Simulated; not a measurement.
# HfCH3+ (singlet): trial inputs and their diagnosis at a displaced geometry (v1)

3 inputs are run for HfCH3+ (singlet) as typed; the log has to tell whether the result can be used and what must change.

Method: the settings change from run to run; program: unnamed code, Gaussian basis.

17 further runs of the same task are left out: 5 that didn't finish, 12 set aside as unsound or not needed. Runs told in other sessions of the task aren't counted.

### Step 1. The system

The geometry is a PBE0/def2-TZVP stationary point (not a proven minimum) with its atoms shifted at random (size 0.040 Å). No spin-orbit coupling is included. Elements past krypton take def2 core potentials.

5 atoms, charge 1, spin multiplicity 1.

Atoms are counted from 1 here; the program's logs count them from 0.

Angles: C2–Hf1–H4 23.4°, C2–Hf1–H5 25.2°, H4–Hf1–H5 41.9°, Hf1–C2–H3 113.6°, Hf1–C2–H4 106.5°, Hf1–C2–H5 103.9°, H3–C2–H4 111.1°, H3–C2–H5 107.8°, H4–C2–H5 113.8°, Hf1–H4–C2 50.0°, Hf1–H5–C2 50.9°.

### Step 2. Try 1

in.yaml

```yaml
crystal:
  periodic: [false, false, false]
  atoms:
    - {symbol: Hf, position_ang: [-0.165635, -0.003571, 0.002402]}
    - {symbol: C, position_ang: [1.899333, 0.035812, -0.020083]}
    - {symbol: H, position_ang: [2.343473, -0.932025, -0.058293]}
    - {symbol: H, position_ang: [2.203609, 0.566421, 0.860292]}
    - {symbol: H, position_ang: [2.151673, 0.571214, -0.988034]}
basis:
  gaussian: {orbitals: def2-SVP}
total_charge: 1
correlation: {active_space: {window: {electrons: 16, orbitals: 14}}}
scf: {lower_state_search: off}
```

Run with:

```
$ dft run in.yaml --threads 1 --pin off --events-out ev --progress --plain --max-ram 2393MiB
```

What it wrote:

```text
Functional definition: HF
  name "HF"
  cite "Fock, Z. Phys. 61, 126 (1930) doi:10.1007/BF01340294"
  parent pbe
  exchange = exact_x
  correlation = 0
these checks for a lower state are left out or cut short: stability, starts, cluster_reference, orbital_swaps, neighbouring_geometries, increment
624 factors; integrals over basis functions are off by at most 1.3e-3 eV
mean field evaluation 1: about -2351.0729 eV, gradient 5.5e1 eV
mean field evaluation 2: about -2351.0768 eV, gradient 5.5e1 eV
mean field evaluation 4: about -2359.8069 eV, gradient 3.8e0 eV
mean field evaluation 8: about -2359.9332 eV, gradient 1.9e-1 eV
mean field -2359.93419426 eV, -86.7259820182 hartree, gradient 1.8e-6 eV, S^2 0.000000; 0 other end points of the search recorded, 0 dependent functions left out
reference -2359.93419426 eV, -86.7259820182 hartree; 10, 10 occupied and 51, 51 virtual orbitals, 624 factors
Error: with vectors over 9018009 determinants and the model space of their search the run needs 3.09 GiB of the host's memory, and 2.33 GiB are given
refused for memory
```

Run time: 0.42 s. Hardware: 1 thread of Arm Neoverse V1, shared host.

Diagnosis: The program refused it for memory. The method needs more than --max-ram allows. 

### Step 3. Try 2

in.yaml

```yaml
crystal:
  periodic: [false, false, false]
  atoms:
    - {symbol: Hf, position_ang: [-0.165635, -0.003571, 0.002402]}
    - {symbol: C, position_ang: [1.899333, 0.035812, -0.020083]}
    - {symbol: H, position_ang: [2.343473, -0.932025, -0.058293]}
    - {symbol: H, position_ang: [2.203609, 0.566421, 0.860292]}
    - {symbol: H, position_ang: [2.151673, 0.571214, -0.988034]}
basis:
  gaussian: {orbitals: def2-SVP}
total_charge: 1
correlation: {active_space: {window: {electrons: 2, orbitals: 2}, states: [{multiplicity: 1, weights: [-1, 1]}]}}
scf: {lower_state_search: light}
```

Same command.

What it wrote:

```text
Error: set 0 asks for 2 states and needs as many positive weights; it has [-1.0, 1.0]
```

It took 0.03 s on 1 thread of Arm Neoverse V1, shared host.

What is wrong: The run was refused. The list of states asked for (weights, spin or count) can't be met. Fix: mend what the message names.

### Step 4. Try 3

in.yaml

```yaml
crystal:
  periodic: [false, false, false]
  atoms:
    - {symbol: Hf, position_ang: [-0.165635, -0.003571, 0.002402]}
    - {symbol: C, position_ang: [1.899333, 0.035812, -0.020083]}
    - {symbol: H, position_ang: [2.343473, -0.932025, -0.058293]}
    - {symbol: H, position_ang: [2.203609, 0.566421, 0.860292]}
    - {symbol: H, position_ang: [2.151673, 0.571214, -0.988034]}
basis:
  gaussian: {orbitals: def2-TZVP}
total_charge: 1
hamiltonian: {xc: r2scan}
correlation: {method: fic_mrcisd_q, electrons: outside_noble_gas, active_space: {window: {electrons: 2, orbitals: 2}}}
scf: {lower_state_search: full}
```

Launched as before.

What it wrote:

```text
Error: invalid value for `correlation.active_space`: it starts from restricted Hartree–Fock orbitals; set hamiltonian.xc: hf without magnetization.spin_polarized
```

It took 0.03 s on 1 thread of Arm Neoverse V1, shared host.

What is wrong: The run was refused. An active space is asked on a functional's orbitals. To mend it, start from Hartree-Fock.

### Step 5. How the runs ended

| try | level | ended | cause | time |
| --- | --- | --- | --- | --- |
| 1 | CASSCF(16,14)/def2-SVP | out of memory | the method needs more than --max-ram allows | 0.42 s |
| 2 | CASSCF(2,2)/def2-SVP | refused | the list of states asked for (weights, spin or count) can't be met | 0.03 s |
| 3 | MRCISD+Q(2,2)/def2-TZVP | refused | an active space is asked on a functional's orbitals | 0.03 s |

1 out of memory, 2 refused.
